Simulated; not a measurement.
**Migration of Fe in TiAl3**

How high is the barrier in TiAl3 when Fe trades places with a neighbouring Al vacancy? Supercell of 20 sites; relaxed ends, then a climbing-image band.

Program: an electronic-structure code. Level of theory: DFT PBE, scalar-relativistic, plane waves, PAW. These are calculated values, not measurements.

### Step 1. The structure to begin with

It takes space group I4/mmm (No. 139, tetragonal). Conventional cell: a = 3.845 Å, b = 3.845 Å, c = 8.623 Å, α = 90.00°, β = 90.00°, γ = 90.00°. Ti (site symmetry 4/mmm) has 12 Al at 2.72 to 2.89 Å in its first shell of neighbours. Around Al (site symmetry 4/mmm) lie 4 Ti at 2.72 Å and 8 Al at 2.89 Å. Al (site symmetry -4m2) has 8 Al at 2.72 to 2.89 Å and 4 Ti at 2.89 Å in its first shell of neighbours.

Structure file:

```cif
data_structure
_symmetry_space_group_name_H-M 'P 1'
_symmetry_Int_Tables_number 1
_cell_length_a 5.0972
_cell_length_b 5.0972
_cell_length_c 5.0972
_cell_angle_alpha 135.679
_cell_angle_beta 135.679
_cell_angle_gamma 64.477
_cell_volume 63.75
loop_
_atom_site_label
_atom_site_type_symbol
_atom_site_fract_x
_atom_site_fract_y
_atom_site_fract_z
_atom_site_occupancy
Ti1 Ti 0.00000 0.00000 0.00000 1
Al1 Al 0.50000 0.50000 0.00000 1
Al2 Al 0.75000 0.25000 0.50000 1
Al3 Al 0.25000 0.75000 0.50000 1
```

It goes back to an entry of the Materials Project, which need not be the stable form.

This cell was relaxed beforehand with the same method: volume 15.94 Å³/atom, gap on the mesh none (metal).

### Step 2. The defect cell, relaxed

The supercell's rows are 0 -1 -2; 1 -1 1; -2 0 -1 in vectors of the relaxed cell. Atom 6 is the Fe that will move.

Contents of input.yaml:

```yaml
crystal:
  lattice:
    - [-5.7680202884, -1.9226734295, 4.311404796]
    - [-1.9226734295, 5.7680202884, -4.311404796]
    - [1.9226734295, -5.7680202884, -4.311404796]
  atoms:
    - { symbol: Ti, position: [0.4, 0.6, 0.8] }
    - { symbol: Ti, position: [0.0, 0.0, 0.0] }
    - { symbol: Ti, position: [0.2, 0.8, 0.4] }
    - { symbol: Ti, position: [0.8, 0.2, 0.6] }
    - { symbol: Ti, position: [0.6, 0.4, 0.2] }
    - { symbol: Fe, position: [0.8, 0.7, 0.1], spin: 4.0 }
    - { symbol: Al, position: [0.4, 0.1, 0.3] }
    - { symbol: Al, position: [0.6, 0.9, 0.7] }
    - { symbol: Al, position: [0.2, 0.3, 0.9] }
    - { symbol: Al, position: [1.0, 0.5, 0.5] }
    - { symbol: Al, position: [0.7, 0.05, 0.15] }
    - { symbol: Al, position: [0.3, 0.45, 0.35] }
    - { symbol: Al, position: [0.5, 0.25, 0.75] }
    - { symbol: Al, position: [0.1, 0.65, 0.95] }
    - { symbol: Al, position: [0.9, 0.85, 0.55] }
    - { symbol: Al, position: [0.5, 0.75, 0.25] }
    - { symbol: Al, position: [0.1, 0.15, 0.45] }
    - { symbol: Al, position: [0.3, 0.95, 0.85] }
    - { symbol: Al, position: [0.7, 0.55, 0.65] }
basis:
  ecutwfc: 420
  xc_grid: 2
kpoints:
  mp_grid: { grid: [4, 4, 4], shift: [0.5, 0.5, 0.5] }
hamiltonian:
  xc: pbe
scf:
  occupations: { method: gaussian, width: 0.1 }
output:
  forces: true
  stress: false
  eigenvalues: true
  populations: true
  write_density: true
  write_potential: true
  elf: true
  volumetric_format: npy
magnetization:
  spin_polarized: true
relax:
  adjacent_minimum: "off"
  f_tol: 0.02
  max_steps: 60
```

The run is started by

```bash
$ dft run input.yaml --threads 4 --pin off --max-ram 10240MiB --backend cpu --events-out ev --progress --plain --runs-dir out
```

The program printed, cut to the lines that bear on the results:

```text
Warning: RAYON_NUM_THREADS=4 ignored (pool sized by the plan → 4); use --threads N
[...]
Pseudopotentials: kind: paw
Pseudopotential: Ti, paw, valence charge 12, recommended cutoff 420 eV (normal), Ti.paw
Pseudopotential: Fe, paw, valence charge 16, recommended cutoff 420 eV (normal), Fe.paw
Pseudopotential: Al, paw, valence charge 3, recommended cutoff 420 eV (normal), Al.paw
Functional definition: PBE
[...]
Crystal: 19 atoms, lattice volume = 318.757 Å³
Basis set: ecut = 420 eV, 6339 PW (Γ), exchange–correlation on 100×100×100 points (8 copies of the dense FFT grid, shifted against one another)
Bands: 79, of which v1, the nominal top of the filled ones, is band 58 counted from 1 (57 counted from 0)
[...]
spin=Collinear: Kerker preconditioning applied to the charge; magnetization (m = ρ↑ − ρ↓) channel mixes plain (no charge-response kernel on spin).
[...]
relax step   1: F+E_penalty+E_count = -23970.60471524 eV  Δ(F+E_penalty+E_count) = +0.000e0 eV  max|allowed force component| = 2.937e-1 eV/Å  Δτ_max = 0.0000 Å  (19 SCF iters, dr2 threshold 1.00e-5 eV, accepted)
[...]
Starting moments: Σ|m| = 4 μB on 1 of 19 sites; this step starts from the density that it was given
[...]
spin=Collinear: Kerker preconditioning applied to the charge; magnetization (m = ρ↑ − ρ↓) channel mixes plain (no charge-response kernel on spin).
[...]
SCF iter   5: F=—  HF=-23970.695671 eV  |F-HF|=—  |Δ(HF+E_count)|=   9.87e-4  Δρ=4.32e-4 (↑3.93e-4 ↓4.32e-4)  dr2=3.19e-3  dr2_m=1.85e-4  M=2.691 μB ∫|m|=3.839 μB  β_m=0.48  ethr=7.44e-6  ⟨swp⟩=2.0  Hψ=6468  notcnv=0  defer=825
```

### Step 3. The log goes on: Fe on a Al site beside a Al vacancy, charge +0, atoms relaxed

The log, continued, cut to the lines that bear on the results:

```text
SCF iter   6: F=—  HF=-23970.695502 eV  |F-HF|=—  |Δ(HF+E_count)|=   1.69e-4  Δρ=2.88e-4 (↑2.55e-4 ↓2.88e-4)  dr2=1.43e-3  dr2_m=8.24e-5  M=2.692 μB ∫|m|=3.839 μB  β_m=0.53  ethr=2.78e-6  ⟨swp⟩=2.0  Hψ=5392  notcnv=0  defer=825
[...]
relax step   2: F+E_penalty+E_count = -23970.69541824 eV  Δ(F+E_penalty+E_count) = -9.070e-2 eV  max|allowed force component| = 1.500e-1 eV/Å  Δτ_max = 0.1107 Å  (14 SCF iters, dr2 threshold 5.39e-6 eV, accepted)
[...]
spin=Collinear: Kerker preconditioning applied to the charge; magnetization (m = ρ↑ − ρ↓) channel mixes plain (no charge-response kernel on spin).
[...]
SCF iter  17: F=-23970.709653 eV  HF=-23970.709653 eV  |F-HF|=9.40e-8  |Δ(HF+E_count)|=   1.35e-9  Δρ=3.70e-6 (↑9.08e-7 ↓3.70e-6)  dr2=9.94e-8  dr2_m=6.13e-9  M=2.776 μB ∫|m|=3.921 μB  ethr=6.20e-12  ⟨swp⟩=5.0  Hψ=20680  notcnv=0
[...]
```

### Step 4. The output, continued: Fe on a Al site beside a Al vacancy, charge +0, atoms relaxed

The log, continued:

```text
relax step   5: F+E_penalty+E_count = -23970.70965298 eV  Δ(F+E_penalty+E_count) = -1.074e-3 eV  max|allowed force component| = 1.987e-2 eV/Å  Δτ_max = 0.0279 Å  (17 SCF iters, accepted)
SCF converged after 17 iterations
Magnetization: 2.7756 μB (58.8878 up, 56.1122 down)
Absolute magnetization: 3.9392 μB (∫|ρ↑−ρ↓|, with the PAW one-centre terms)
Spin contamination: 0.7242 ħ² per cell (⟨S²⟩ above its minimum at these occupations)
Per-site moments (μB) at R_I (Å): [(0.02976445236080233, 1.1162231632296518), (-0.04926810645666376, 1.1165931544833487), (-0.09225250633463038, 1.1159014956343127), (0.24250826005923926, 1.1121516178404067), (-0.08752296692727264, 1.118043398215256), (2.5561496414817233, 1.1231495872050805), (0.011885355732585095, 1.1121516178404067), (0.012632002380113808, 1.1189114389897423), (0.015383623833957907, 1.1188635024974265), (0.01404599946991171, 1.1162231632296518), (0.01400016042936327, 1.121775949327627), (-0.004911460984781436, 1.1250341514757323), (-0.0033972332694678026, 1.1063806289769254), (-0.002516670601080731, 1.1146061946320844), (-0.0006279373499722199, 1.1187811271645849), (0.005538169218441969, 1.1211127369794947), (0.004612732013528827, 1.1187811271645849), (-0.002642194676723278, 1.1250769550841286), (0.0034821039523959267, 1.1063806289769254)]
Free energy (F): -23970.709653 eV
Harris-Foulkes:  -23970.709653 eV  (|F-HF|=9.40e-8)
Internal energy: -23970.644779 eV  (E = F + TS)
E sigma→0 (E₀):  -23970.677216 eV
Entropy (-TS):   -0.064874 eV (-3.414 meV/atom)
Fermi energy:    9.152459 eV
--- Per-component energies (eV) ---
  E_band       = -1198.831833
  E_kinetic    = 2004.911340
  E_local      = -10005.651309  (includes V_loc(G=0)·N_el)
  E_nonlocal   = 401.805035
  E_hartree    = 4371.913106
  E_xc         = -1119.925057
  E_vxc        = -1135.381681  (∫ρ·V_xc dr)
  E_paw        = -12685.304157  (= ΣΔE_a)
  E_vpaw       = -1208.321848  (= ΣTr[D̂ρ^β])
  E_aug_tail   = 0.001459  (compensation charges beyond the density's cutoff)
  E_ewald      = -6938.395196
  E_smearing   = -0.064874  (= −TS)
  E_closure    = -0.000000  (closes the sum)
  Σ components = -23970.709653   (vs F -23970.709653, Δ=0.00e0)
--- Forces (eV/Å), atoms counted from 1 ---
  atom   1  Ti    -0.00370134    -0.00857327    -0.00956729
  atom   2  Ti     0.00645842    -0.00907742    -0.00434476
  atom   3  Ti    -0.01439031    -0.00501568    -0.01095444
  atom   4  Ti    -0.00110322     0.00966661    -0.00380176
  atom   5  Ti     0.00633361    -0.00063196    -0.00861611
  atom   6  Fe    -0.00069610     0.01941224     0.00653662
  atom   7  Al     0.00194854     0.00462612    -0.00211607
  atom   8  Al     0.00092596     0.00257486    -0.00127018
  atom   9  Al    -0.00054637    -0.00051057    -0.00371606
  atom  10  Al     0.00069538    -0.00248304    -0.00255521
  atom  11  Al     0.00803381    -0.00306023     0.00787921
  atom  12  Al    -0.00549039    -0.00033979     0.01987135
  atom  13  Al    -0.00014003     0.00817749     0.00221269
  atom  14  Al    -0.00379691    -0.00035799    -0.00107913
  atom  15  Al    -0.00083415    -0.01044755    -0.00543314
  atom  16  Al    -0.00041525    -0.00351911     0.00192315
  atom  17  Al    -0.00276016    -0.00512150    -0.00116146
  atom  18  Al     0.00715514     0.00080889     0.01241836
  atom  19  Al     0.00232586     0.00385966     0.00378724
  max |Σ_I F_I| component: 1.30e-5 eV/Å
--- Band table (eV; the first three rows and the last of 64) ---
  k-point 0 ↑: bands = ["-79.1956", "-47.5210", "-47.4277", "-47.4247", "-47.4149", "-47.4039", "-45.4097", "-45.1842", "-45.1315", "-23.8690", "-23.8000", "-23.7836", "-23.7452", "-23.7413", "-23.7335", "-23.7206", "-23.7125", "-23.7042", "-23.6989", "-23.6921", "-23.6903", "-23.6818", "-23.6731", "-23.6715", "-0.0914", "1.6120", "1.7221", "2.2052", "3.2009", "3.4377", "3.5622", "3.8999", "3.9792", "4.5452", "5.1534", "5.3971", "5.7334", "5.8238", "6.0096", "6.1557", "6.3943", "6.5542", "6.6489", "6.8363", "6.9498", "7.1932", "7.6501", "7.8003", "7.9933", "8.1125", "8.2450", "8.3327", "8.3808", "8.4403", "8.5582", "8.7511", "9.0118", "9.0503", "9.1541", "9.2079", "9.4719", "9.6126", "9.7390", "9.8610", "10.5708", "10.7043", "10.7350", "10.8122", "10.8704", "10.9475", "11.0132", "11.2200", "11.3596", "11.4363", "11.7966", "11.9300", "11.9964", "12.1567", "12.2784"]
  k-point 1 ↑: bands = ["-79.1956", "-47.5210", "-47.4277", "-47.4247", "-47.4149", "-47.4039", "-45.4097", "-45.1842", "-45.1315", "-23.8690", "-23.8000", "-23.7836", "-23.7455", "-23.7409", "-23.7337", "-23.7206", "-23.7126", "-23.7040", "-23.6989", "-23.6918", "-23.6906", "-23.6819", "-23.6733", "-23.6713", "0.4564", "0.7955", "1.5241", "1.8853", "3.2530", "3.5155", "4.0592", "4.2538", "4.3922", "4.7544", "5.1355", "5.2947", "5.5161", "5.6795", "5.8717", "6.3343", "6.5420", "6.5916", "6.6720", "6.8633", "7.0664", "7.2304", "7.4377", "7.6064", "7.6760", "7.9716", "8.1093", "8.3101", "8.3942", "8.5883", "8.7023", "8.8369", "8.8893", "9.0158", "9.0830", "9.2530", "9.3643", "9.5575", "9.7112", "9.7374", "10.4561", "10.5930", "10.8011", "10.8154", "10.8721", "10.9656", "11.0514", "11.0686", "11.2745", "11.5653", "11.7947", "11.9662", "12.0946", "12.1097", "12.3044"]
  k-point 2 ↑: bands = ["-79.1956", "-47.5210", "-47.4277", "-47.4247", "-47.4149", "-47.4039", "-45.4097", "-45.1842", "-45.1315", "-23.8690", "-23.8000", "-23.7835", "-23.7456", "-23.7408", "-23.7336", "-23.7206", "-23.7126", "-23.7041", "-23.6988", "-23.6920", "-23.6905", "-23.6818", "-23.6731", "-23.6714", "-0.0920", "1.6006", "1.7511", "2.1647", "3.2414", "3.4034", "3.5921", "3.8449", "4.1465", "4.4683", "5.1062", "5.3508", "5.6200", "5.9259", "5.9495", "6.1892", "6.4806", "6.6231", "6.7192", "6.7591", "6.9327", "7.2349", "7.4673", "7.8420", "7.9923", "8.0685", "8.2047", "8.3084", "8.4495", "8.4828", "8.5995", "8.7855", "8.9321", "9.0535", "9.0824", "9.3312", "9.5299", "9.6385", "9.6737", "9.8489", "10.5799", "10.7048", "10.7485", "10.8013", "10.9049", "10.9501", "10.9942", "11.1856", "11.3861", "11.4243", "11.7804", "11.8914", "11.9819", "12.2933", "12.3476"]
  k-point 31 ↓: bands = ["-76.3296", "-47.5073", "-47.4997", "-47.4474", "-47.3944", "-47.2955", "-42.5354", "-42.3938", "-42.3851", "-23.8612", "-23.8464", "-23.7812", "-23.7738", "-23.7668", "-23.7531", "-23.7487", "-23.7272", "-23.7217", "-23.7056", "-23.6801", "-23.6484", "-23.6382", "-23.5945", "-23.5334", "-0.0642", "1.6441", "1.7301", "2.2196", "3.2296", "3.4718", "3.6352", "3.9560", "4.1016", "4.5603", "5.2187", "5.4214", "5.7779", "5.9971", "6.1925", "6.4930", "6.7903", "7.0969", "7.4263", "7.6365", "7.8188", "7.9843", "8.0169", "8.1960", "8.2717", "8.3957", "8.4092", "8.5090", "8.5992", "8.7712", "8.9833", "9.0648", "9.1324", "9.5225", "9.6630", "9.7583", "9.7870", "9.9874", "10.0920", "10.1963", "10.5905", "10.7740", "10.8756", "10.9098", "10.9811", "11.0290", "11.0802", "11.2625", "11.3893", "11.5219", "11.7754", "11.9675", "12.0863", "12.2667", "12.3828"]
--- Relaxed structure (5 steps of the walk, 5 accepted, 0 SCFs on fresh bases) ---
  F+E_penalty+E_count = -23970.70965298 eV   max|allowed force component| = 1.987e-2 eV/Å
  atoms:
    - { symbol: Ti, position: [0.3957301862642107, 0.5992279528647801, 0.7967844284035726] }
    - { symbol: Ti, position: [0.003610793939396146, -0.0018349009282203036, -0.0002481012001068314] }
    - { symbol: Ti, position: [0.2035568004505071, 0.8034265764995885, 0.40316173289849866] }
    - { symbol: Ti, position: [0.7993295462154739, 0.19906550334933107, 0.5962297553178888] }
    - { symbol: Ti, position: [0.5978065709364373, 0.3985567300666182, 0.19958262421604053] }
    - { symbol: Fe, position: [0.7971031525336332, 0.7052793231767818, 0.10403168909041342] }
    - { symbol: Al, position: [0.4015124394270175, 0.09982655297120589, 0.3010972092005668] }
    - { symbol: Al, position: [0.6048420477365902, 0.9055079055569019, 0.7041341766492477] }
    - { symbol: Al, position: [0.19714082578222492, 0.3003170644683848, 0.8993327156210249] }
    - { symbol: Al, position: [0.9976994127702368, 0.496033161450551, 0.4945294524849734] }
    - { symbol: Al, position: [0.7078784775044873, 0.05193479240162452, 0.14308694838452451] }
    - { symbol: Al, position: [0.2907996383052732, 0.44950971815712426, 0.3428869205469055] }
    - { symbol: Al, position: [0.5180948742627902, 0.26370162955681237, 0.7687597729867238] }
    - { symbol: Al, position: [0.0853681915371977, 0.6383652448761328, 0.9579317797479902] }
    - { symbol: Al, position: [0.8982881358345322, 0.8441805367230026, 0.5411672129325658] }
    - { symbol: Al, position: [0.4999107802127264, 0.7493404274482923, 0.24360103243395037] }
    - { symbol: Al, position: [0.10304280564577306, 0.14580772237282733, 0.44648247065905655] }
    - { symbol: Al, position: [0.3005345556847147, 0.9491671527423945, 0.8526872443910316] }
    - { symbol: Al, position: [0.6977507649567786, 0.5525869062458675, 0.6547609352351342] }
--- Löwdin populations: 19 sites ---
  site symbol       q [e]    m [muB]
     0     Ti     11.4754     0.0412
     1     Ti     11.4633    -0.0658
     2     Ti     11.4644    -0.1331
     3     Ti     11.4662     0.3343
     4     Ti     11.4651    -0.1241
     5     Fe     15.4145     2.6074
     6     Al      3.1131     0.0228
     7     Al      3.1638     0.0230
     8     Al      3.1606     0.0303
     9     Al      3.1682     0.0212
    10     Al      3.2042     0.0346
    11     Al      3.1564    -0.0149
    12     Al      3.2007    -0.0144
    13     Al      3.1996    -0.0151
    14     Al      3.1943     0.0023
    15     Al      3.2237     0.0099
    16     Al      3.2226     0.0071
    17     Al      3.1891    -0.0086
    18     Al      3.2270     0.0061
  spilling = 0.007200 (of n_electrons = 115.000000)
```

It took 4.6 min on 4 threads of Oxide Virtual Turin-like (Zen 5), shared host; peak memory 1.7 GiB.

Step by step:

```
step  energy from step 1 (eV/cell)  largest force component (eV/Å)
   1                        0.0000                          0.2937
   2                       -0.0907                          0.1500
   3                       -0.1022                          0.0425
   4                       -0.1039                          0.0391
   5                       -0.1049                          0.0199
```

Step 1 is the start.

The atom that moved most is Al14, by 0.16 Å.

The cell's moment is 2.78 μB; within the atoms' spheres the largest parts sit on Fe6 (2.56).

The maps below use the cell's axes, with the origin moved to put the defect at the centre.

Density in a lattice plane of the grid's cell (edges 7.45 and 7.45 Å, at 0.508 of the third edge), which holds Ti and Fe.

Ten even steps from '0' (0.04 e/Å³) to '9' (33.47 e/Å³):
```
210000000000000000000012
000000000000000000000000
000000000000000000000000
000000000000000000000000
000000000000000000000000
000000000000000000000000
000000000000000000000000
000000000000000000000000
000000000001430000000000
000000000016940000000000
000000000013410000000000
000000000000000000000000
000000000000000000000000
000000000000000000000000
000000000000000000000000
000000000000000000000000
000000000000000000000000
000000000000000000000000
110000000000000000000001
220000000000000000000012
```
Columns run along the first of these edges and rows up along the second, over one cell in 24 and 20 even steps from the bottom left corner. Atoms in the plane (fractional): Ti at (0.99, 0.99), Fe at (0.49, 0.50).

ELF in the same plane.

Ten even steps from ' ' (0.02) to '@' (0.88):
```
==**--..--**####****######**----++##**--..==**--
++::..::++**##******####**--..::++##**--..--++**
....--++**##****++++****++--::==****++--........
--++**####**++==--==++******++**++++====--::::::
##########++==::::::==**##****++==----==++++****
%%%%%%##**==::....::==++++==----::::--++******##
##%%##**==::......--==--::......::--==++++==--++
####**==::......----::..::--::..::==++++--....--
****==::....::----::::++####==..::++**++--..::==
++==::......----::::==%%@@##==..--**####++++****
--::......::----..::++####==::::==++**########++
::......::::--::....::--::..::------==**##**++==
::......::::--::::......::----::..::--++****++--
::::::::--------------==++==--....::--++****++==
--::::----========++******++--::::--++**####**==
::....::==++++++********##**==----++**##%%##**==
      ..--++****++----++####**++++**##%%%%**--..
====--..::++##**--....==####******######**--..::
++****::::++##**--::--**%%####****####++::..==##
  ==++..::++##**++++####%%##******##**==..--**::
```
Columns run along the first of these edges and rows up along the second, over one cell in 24 and 20 even steps from the bottom left corner. Atoms in the plane (fractional): Ti at (0.99, 0.99), Fe at (0.49, 0.50).

Both are smooth fields of the valence electrons: close to the nuclei they are not physical.

Spin density (up less down) in a lattice plane of the grid's cell (edges 7.45 and 7.45 Å, at 0.508 of the third edge), which holds Ti and Fe.

Ten even steps from '0' (-0.01 e/Å³) to '9' (6.01 e/Å³):
```
000000000000000000000000
000000000000000000000000
000000000000000000000000
000000000000000000000000
000000000000000000000000
000000000000000000000000
000000000000000000000000
000000000000000000000000
000000000001431000000000
000000000015940000000000
000000000013310000000000
000000000000000000000000
000000000000000000000000
000000000000000000000000
000000000000000000000000
000000000000000000000000
000000000000000000000000
000000000000000000000000
000000000000000000000000
000000000000000000000000
```
Columns run along the first of these edges and rows up along the second, over one cell in 24 and 20 even steps from the bottom left corner. Atoms in the plane (fractional): Ti at (0.99, 0.99), Fe at (0.49, 0.50).

Outside the cores ELF peaks at 0.77 beside Al, off the lines to its neighbours, 1.1 Å from Al; 0.76 on the Al–Al line, 1.2 Å from Al; 0.73 on the Al–Fe line, 1.1 Å from Al.

(Continued in part 2 of 4.)
